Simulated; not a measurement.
# The Hf-Au system: small convex hull from a Python script

The task is a small convex hull, for the Hf-Au system.

The COD entry's cell or inner coordinates are ideal or old and differ from later refinements, so a difference from it is no clean test against experiment.

All numbers are computed with an electronic-structure code through its Python package. Level of theory: DFT PBEsol, plane waves, PAW.

## (1) Starting point

HfAu P4/nmm: It takes space group P4/nmm (No. 129, tetragonal). The conventional cell has a = 3.484 Å, b = 3.484 Å, c = 6.321 Å, α = 90.00°, β = 90.00°, γ = 90.00°. Hf (site symmetry 4mm) is surrounded by 5 Au at 2.84 to 3.03 Å and 4 Hf at 3.10 Å. Around Au (site symmetry 4mm) lie 5 Hf at 2.84 to 3.03 Å and 4 Au at 2.95 Å.

Hf3Au Pm-3m: Symmetry: Pm-3m, No. 221, cubic system. Conventional cell: a = 4.351 Å, b = 4.351 Å, c = 4.351 Å, α = 90.00°, β = 90.00°, γ = 90.00°. Hf (site symmetry 4/mmm) is surrounded by 8 Hf at 3.08 Å and 4 Au at 3.08 Å. Around Au (site symmetry m-3m) lie 12 Hf at 3.08 Å.

Hf P6_3/mmc: The structure is hexagonal, space group P6_3/mmc (No. 194). Conventional cell: a = 3.197 Å, b = 3.197 Å, c = 5.058 Å, α = 90.00°, β = 90.00°, γ = 120.00°. Around Hf (site symmetry -6m2) lie 12 Hf at 3.13 to 3.20 Å.

Au Fm-3m: It takes space group Fm-3m (No. 225, cubic). The conventional cell has a = 4.070 Å, b = 4.070 Å, c = 4.070 Å, α = 90.00°, β = 90.00°, γ = 90.00°. Au (site symmetry m-3m) has 12 Au at 2.88 Å as nearest neighbours.

The script holds or builds the structure itself.

## (2) The code

hull.py

```python
"""Stability of Hf-Au compounds against each other, after relaxing cells and atoms."""

from collections import Counter
import warnings

import dft as az
import matplotlib.pyplot as plt
from pymatgen.analysis.phase_diagram import PDEntry, PhaseDiagram
from pymatgen.core import Composition

PHASES = {
    "HfAu P4/nmm": (
        [(3.483863, 0.0, 0.0), (0.0, 3.483863, 0.0), (0.0, 0.0, 6.320522)],
        [
            ("Hf", (0.0, 0.5, 0.85158)),
            ("Hf", (0.5, 0.0, 0.14842)),
            ("Au", (0.0, 0.5, 0.371434)),
            ("Au", (0.5, 0.0, 0.628566)),
        ],
    ),
    "Hf3Au Pm-3m": (
        [(4.350654, 0.0, 0.0), (0.0, 4.350654, 0.0), (0.0, 0.0, 4.350654)],
        [
            ("Hf", (0.5, 0.0, 0.0)),
            ("Hf", (0.0, 0.5, 0.0)),
            ("Hf", (0.0, 0.0, 0.5)),
            ("Au", (0.5, 0.5, 0.5)),
        ],
    ),
    "Hf": (
        [(3.1967, 0.0, 0.0), (-1.59835, 2.768423, 0.0), (0.0, 0.0, 5.0578)],
        [
            ("Hf", (1 / 3, 2 / 3, 0.25)),
            ("Hf", (2 / 3, 1 / 3, 0.75)),
        ],
    ),
    "Au": (
        [(0.0, 2.035, 2.035), (2.035, 0.0, 2.035), (2.035, 2.035, 0.0)],
        [
            ("Au", (0.0, 0.0, 0.0)),
        ],
    ),
}


def build(vectors, sites):
    crystal = az.Crystal(lattice=az.Lattice.of(vectors))
    for symbol, position in sites:
        crystal = crystal.atom(symbol, position)
    return crystal


def compute(name, crystal):
    calc = crystal.calculation()
    calc = calc.functional("pbesol")
    calc = calc.scf(tolerance=1e-07, extra_bands=16, lower_state_search="standard")
    calc = calc.basis(630, density_ratio=4)
    calc = calc.accuracy("low").kpoints(spacing=0.39)
    calc = calc.occupations("fermi_dirac", width=0.05)
    calc = calc.relax(force_tolerance=0.03, max_steps=60, cell=True)
    return calc.run(threads=1)


def counts(outcome):
    return Counter(site.symbol for site in outcome.lattice.sites)

warnings.simplefilter("ignore", az.DeckWarning)

phases = {name: build(*cell) for name, cell in PHASES.items()}

done = {name: compute(name, crystal) for name, crystal in phases.items()}

entries = [PDEntry(Composition(dict(counts(o))), o.report["energy_sigma0_ev"], name=name) for name, o in done.items()]
diagram = PhaseDiagram(entries)
rows = [(e.name, e.composition.get_atomic_fraction("Au"), diagram.get_form_energy_per_atom(e), diagram.get_e_above_hull(e)) for e in entries]
rows.sort(key=lambda row: row[1])
print("     phase       x(Au)  E_form (eV/atom)  above hull (eV/atom)")
for row in rows:
    print(f"{str(row[0]):>10}  {row[1]:10.3f}  {row[2]:16.4f}  {row[3]:20.4f}")
print("on the hull of these phases:", ", ".join(row[0] for row in rows if row[3] < 1e-6))
stable = [row for row in rows if row[3] < 1e-6]
plt.figure(figsize=(4.5, 3.2))
plt.plot([row[1] for row in stable], [row[2] for row in stable], "k-o")
plt.plot([row[1] for row in rows], [row[2] for row in rows], "r.")
plt.xlabel("fraction of Au")
plt.ylabel("formation energy (eV/atom)")
plt.tight_layout()
plt.savefig("hull.png", dpi=100)
```

## (3) Launch

Command:

```console
$ python hull.py
```

Without the output at hand: what should come out? Wanted: on the hull of these phases; energy of HfAu; energy of Hf3Au.

As calculated:

| quantity | value |
| --- | --- |
| on the hull of these phases | Hf, HfAu P4/nmm, Au |
| runs compared | 4 |
| energy of HfAu (run 1) from the elements | -548 meV/atom |
| energy of Hf3Au (run 2) from the elements | -209 meV/atom |

**Reading.** Among these few phases the hull runs through Hf, HfAu P4/nmm, Au; other phases, not tried, may lie lower. HfAu lies 548 meV/atom below its elements, the most of the cells tried. Against the measured lattice constant a of Hf, 3.1975 Å (300 K; “Reinvestigation of high pressure polymorphism in Hafnium metal”, 2014, arxiv:1405.0345), the calculated 3.150 Å is off by -1.5 %. That is the cell relaxed with PBEsol, without thermal expansion or zero-point motion. In run 3, over 4 moves the cell shrank by 3.4 % in volume, and the space group stayed P6_3/mmc. A measured lattice constant a of Au is 4.078 Å (298 K; quoted in “Mechanisms for carbon adsorption on Au(110)-(2*1): A work function analysis”, 2018, arxiv:1805.06931); the calculated 4.081 Å misses it by +0.1 %. That is the cell relaxed with PBEsol, without thermal expansion or zero-point motion. In run 4, over 2 moves the cell grew by 0.8 % in volume, and the space group stayed Fm-3m. Notes:
- Spin is left out of this run.
- For the metals among these cells the mesh is coarse, so their volumes and pressures are rough.
- The program warned that this SCF threshold is loose for forces or stresses.
- Spin-orbit coupling, which matters for elements this heavy, is left out.
- Differences under about 40 meV an atom lie within the error of mesh and functional, so such verdicts may flip; only the cells listed enter the hull.

**Sources of the measured values.**

From “Reinvestigation of high pressure polymorphism in Hafnium metal”, 2014, arxiv:1405.0345, for a bulk crystal of Hf at 300 K: lattice constant a 3.1975 Å.

“Mechanisms for carbon adsorption on Au(110)-(2*1): A work function analysis”, 2018, arxiv:1805.06931 quotes, for a bulk crystal of Au at 298 K: lattice constant a 4.078 Å.

Time and hardware: 5 timed runs behind this took 3.4 to 99 s of wall time each (median 33 s), on one thread of Arm Neoverse V1. The hosts were shared, so the times are rough. The program was a development build.
